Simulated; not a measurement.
# Al3GaN4: Zn on a Ga site

Aim: put Zn on a Ga site into a supercell of Al3GaN4, relax it, and see where its spin, its levels and any extra charge sit.

Computed with an electronic-structure code (DFT PBE, scalar-relativistic, plane waves, PAW, unless a step's input says otherwise).

**1. The system as given**

Symmetry: Pm, No. 6, monoclinic system. Conventional cell: a = 5.038 Å, b = 3.125 Å, c = 5.411 Å, α = 90.00°, β = 90.04°, γ = 90.00°. Al (site symmetry m) has 4 N at 1.87 to 1.90 Å as nearest neighbours. Al (site symmetry m) has 4 N at 1.89 to 1.90 Å as nearest neighbours. Around Ga (site symmetry m) lie 4 N at 1.93 to 1.96 Å. N (site symmetry m) is surrounded by 3 Al at 1.89 Å and 1 Ga at 1.96 Å. N (site symmetry m) has 4 Al at 1.90 Å as nearest neighbours. N (site symmetry m) is surrounded by 2 Al at 1.87 to 1.89 Å and 2 Ga at 1.93 Å. Around N (site symmetry m) lie 3 Al at 1.89 to 1.90 Å and 1 Ga at 1.95 Å.

Coordinates:

```
Al Ga N
1.0
     5.03434   -3.12544    5.41117
     5.04105   -3.12544   -5.41117
    10.07539    6.25088    0.00000
Al Ga N
24 8 32
Cartesian
  7.5598 -1.5627 -4.5060
  7.5565 -1.5627 0.9052
  12.5942 -1.5627 0.9052
  7.5565 1.5627 0.9052
  12.5942 1.5627 0.9052
  12.5975 1.5627 -4.5060
  2.5188 -1.5627 0.9052
  7.5565 -4.6882 0.9052
  5.0421 -1.5627 -0.8930
  10.0798 -4.6882 -0.8930
  5.0421 1.5627 -0.8930
  10.0798 -1.5627 -0.8930
  15.1175 -1.5627 -0.8930
  10.0798 1.5627 -0.8930
  15.1175 1.5627 -0.8930
  10.0798 4.6882 -0.8930
  5.0444 -3.1254 -3.6169
  5.0411 -3.1254 1.7942
  10.0787 -3.1254 1.7942
  5.0411 0.0000 1.7942
  10.0787 0.0000 1.7942
  10.0821 0.0000 -3.6169
  10.0787 3.1254 1.7942
  15.1164 0.0000 1.7942
  7.5562 -3.1254 -1.8064
  7.5529 -3.1254 3.6047
  7.5562 0.0000 -1.8064
  7.5529 0.0000 3.6047
  12.5906 0.0000 3.6047
  12.5939 0.0000 -1.8064
  12.5906 3.1254 3.6047
  12.5939 3.1254 -1.8064
  5.5936 -3.1254 -1.8057
  5.5903 -3.1254 3.6054
  5.5936 0.0000 -1.8057
  10.6313 -3.1254 -1.8057
  10.6280 0.0000 3.6054
  10.6313 0.0000 -1.8057
  15.6690 0.0000 -1.8057
  10.6313 3.1254 -1.8057
  10.6924 -4.6882 0.9046
  5.6547 -1.5627 0.9046
  10.6924 -1.5627 0.9046
  5.6547 1.5627 0.9046
  10.6924 1.5627 0.9046
  15.7301 -1.5627 0.9046
  10.6924 4.6882 0.9046
  15.7301 1.5627 0.9046
  8.1913 -1.5627 -0.8589
  8.1880 -1.5627 4.5523
  8.1913 1.5627 -0.8589
  13.2290 -1.5627 -0.8589
  13.2257 1.5627 4.5523
  13.2290 1.5627 -0.8589
  8.1913 -4.6882 -0.8589
  3.1536 -1.5627 -0.8589
  8.1810 -3.1254 -3.6511
  8.1776 -3.1254 1.7601
  8.1810 0.0000 -3.6511
  8.1776 0.0000 1.7601
  13.2153 0.0000 1.7601
  13.2187 0.0000 -3.6511
  13.2153 3.1254 1.7601
  13.2187 3.1254 -3.6511
```

The runs take a perfect supercell of 64 atoms; the defect goes to fractional position (0.458, 0.792, 0.125).

**2. The perfect supercell**

input.yaml reads:

```yaml
crystal:
  lattice:
    - [5.034338, -3.125438, 5.411172]
    - [5.04105, -3.125438, -5.411172]
    - [10.075387, 6.250876, 0.0]
  atoms:
    - { symbol: Al, position: [0.083665, 0.916385, 0.250025] }
    - { symbol: Al, position: [0.583665, 0.416385, 0.250025] }
    - { symbol: Al, position: [0.833665, 0.666385, 0.500025] }
    - { symbol: Al, position: [0.333665, 0.166385, 0.500025] }
    - { symbol: Al, position: [0.583665, 0.416385, 0.750025] }
    - { symbol: Al, position: [0.083665, 0.916385, 0.750025] }
    - { symbol: Al, position: [0.333665, 0.166385, 2.5e-05] }
    - { symbol: Al, position: [0.833665, 0.666385, 2.5e-05] }
    - { symbol: Al, position: [0.292673, 0.457709, 0.125191] }
    - { symbol: Al, position: [0.792673, 0.957709, 0.125191] }
    - { symbol: Al, position: [0.042673, 0.207709, 0.375191] }
    - { symbol: Al, position: [0.542673, 0.707709, 0.375191] }
    - { symbol: Al, position: [0.792673, 0.957709, 0.625191] }
    - { symbol: Al, position: [0.292673, 0.457709, 0.625191] }
    - { symbol: Al, position: [0.542673, 0.707709, 0.875191] }
    - { symbol: Al, position: [0.042673, 0.207709, 0.875191] }
    - { symbol: Al, position: [0.166013, 0.834431, 0.000222] }
    - { symbol: Al, position: [0.666013, 0.334431, 0.000222] }
    - { symbol: Al, position: [0.916013, 0.584431, 0.250222] }
    - { symbol: Al, position: [0.416013, 0.084431, 0.250222] }
    - { symbol: Al, position: [0.666013, 0.334431, 0.500222] }
    - { symbol: Al, position: [0.166013, 0.834431, 0.500222] }
    - { symbol: Al, position: [0.416013, 0.084431, 0.750222] }
    - { symbol: Al, position: [0.916013, 0.584431, 0.750222] }
    - { symbol: Ga, position: [0.45801, 0.791847, 0.124929] }
    - { symbol: Ga, position: [0.95801, 0.291847, 0.124929] }
    - { symbol: Ga, position: [0.20801, 0.541847, 0.374929] }
    - { symbol: Ga, position: [0.70801, 0.041847, 0.374929] }
    - { symbol: Ga, position: [0.95801, 0.291847, 0.624929] }
    - { symbol: Ga, position: [0.45801, 0.791847, 0.624929] }
    - { symbol: Ga, position: [0.70801, 0.041847, 0.874929] }
    - { symbol: Ga, position: [0.20801, 0.541847, 0.874929] }
    - { symbol: "N", position: [0.360681, 0.694386, 0.027534] }
    - { symbol: "N", position: [0.860681, 0.194386, 0.027534] }
    - { symbol: "N", position: [0.110681, 0.444386, 0.277534] }
    - { symbol: "N", position: [0.610681, 0.944386, 0.277534] }
    - { symbol: "N", position: [0.860681, 0.194386, 0.527534] }
    - { symbol: "N", position: [0.360681, 0.694386, 0.527534] }
    - { symbol: "N", position: [0.610681, 0.944386, 0.777534] }
    - { symbol: "N", position: [0.110681, 0.444386, 0.777534] }
    - { symbol: "N", position: [0.989233, 0.82206, 0.155647] }
    - { symbol: "N", position: [0.489233, 0.32206, 0.155647] }
    - { symbol: "N", position: [0.739233, 0.57206, 0.405647] }
    - { symbol: "N", position: [0.239233, 0.07206, 0.405647] }
    - { symbol: "N", position: [0.489233, 0.32206, 0.655647] }
    - { symbol: "N", position: [0.989233, 0.82206, 0.655647] }
    - { symbol: "N", position: [0.239233, 0.07206, 0.905647] }
    - { symbol: "N", position: [0.739233, 0.57206, 0.905647] }
    - { symbol: "N", position: [0.452115, 0.610837, 0.281476] }
    - { symbol: "N", position: [0.952115, 0.110837, 0.281476] }
    - { symbol: "N", position: [0.202115, 0.360837, 0.531476] }
    - { symbol: "N", position: [0.702115, 0.860837, 0.531476] }
    - { symbol: "N", position: [0.952115, 0.110837, 0.781476] }
    - { symbol: "N", position: [0.452115, 0.610837, 0.781476] }
    - { symbol: "N", position: [0.702115, 0.860837, 0.031476] }
    - { symbol: "N", position: [0.202115, 0.360837, 0.031476] }
    - { symbol: "N", position: [0.318509, 0.993246, 0.155877] }
    - { symbol: "N", position: [0.818509, 0.493246, 0.155877] }
    - { symbol: "N", position: [0.068509, 0.743246, 0.405877] }
    - { symbol: "N", position: [0.568509, 0.243246, 0.405877] }
    - { symbol: "N", position: [0.818509, 0.493246, 0.655877] }
    - { symbol: "N", position: [0.318509, 0.993246, 0.655877] }
    - { symbol: "N", position: [0.568509, 0.243246, 0.905877] }
    - { symbol: "N", position: [0.068509, 0.743246, 0.905877] }
basis:
  ecutwfc: 420
  fft_grid_basis: typed
kpoints:
  mp_grid: { grid: [2, 2, 1] }
hamiltonian:
  xc: pbe
  pseudopotentials: { kind: paw }
scf:
  occupations: { method: gaussian, width: 0.05 }
output:
  forces: true
  stress: false
  eigenvalues: true
  bader: false
  write_density: true
  volumetric_format: npy
```

On the command line:

```sh
> dft run input.yaml --threads 8 --pin off --max-ram 16384MiB --backend cpu --events-out ev --progress --plain --runs-dir out
```

The program printed (excerpt; [...] marks lines left out):

```text
Warning: RAYON_NUM_THREADS=8 ignored (pool sized by the plan → 8); use --threads N
[...]
Pseudopotentials: kind: paw
Pseudopotential: Al, paw, valence charge 3, recommended cutoff 420 eV (normal), Al.paw
Pseudopotential: Ga, paw, valence charge 13, recommended cutoff 420 eV (normal), Ga.paw
Pseudopotential: N, paw, valence charge 5, recommended cutoff 420 eV (normal), N.paw
Functional definition: PBE
[...]
Crystal: 64 atoms, lattice volume = 681.591 Å³
Basis set: ecut = 420 eV, 13323 PW (Γ), exchange–correlation on 108×108×160 points (8 copies of the dense FFT grid, shifted against one another)
Bands: 232, of which v1, the nominal top of the filled ones, is band 168 counted from 1 (167 counted from 0)
[...]
SCF iter   8: F=-55524.806656 eV  HF=-55524.806656 eV  |F-HF|=2.92e-8  |Δ(HF+E_count)|=   7.65e-8  Δρ=2.25e-6  dr2=3.27e-8  ethr=2.98e-11  ⟨swp⟩=9.2  Hψ=2730  notcnv=0
[...]
SCF converged after 8 iterations
Free energy (F): -55524.806656 eV
[...]
E sigma→0 (E₀):  -55524.806656 eV
Fermi energy:    9.609863 eV
[...]
--- Forces (eV/Å), atoms counted from 1 ---
  atom   1  Al    -0.00446206     0.00193048     0.01096031
  atom   2  Al    -0.00446206     0.00193048     0.01096031
  atom   3  Al    -0.00446206     0.00193048     0.01096031
  atom   4  Al    -0.00446206     0.00193048     0.01096031
  atom   5  Al    -0.00446206     0.00193048     0.01096031
  atom   6  Al    -0.00446206     0.00193048     0.01096031
  atom   7  Al    -0.00446206     0.00193048     0.01096031
  atom   8  Al    -0.00446206     0.00193048     0.01096031
[...]
--- Band table (eV) ---
[...]
```

Wall time 13 s (8 threads of Arm Neoverse N1, shared host); peak memory 3.1 GiB.

[end of part 1 of 3]
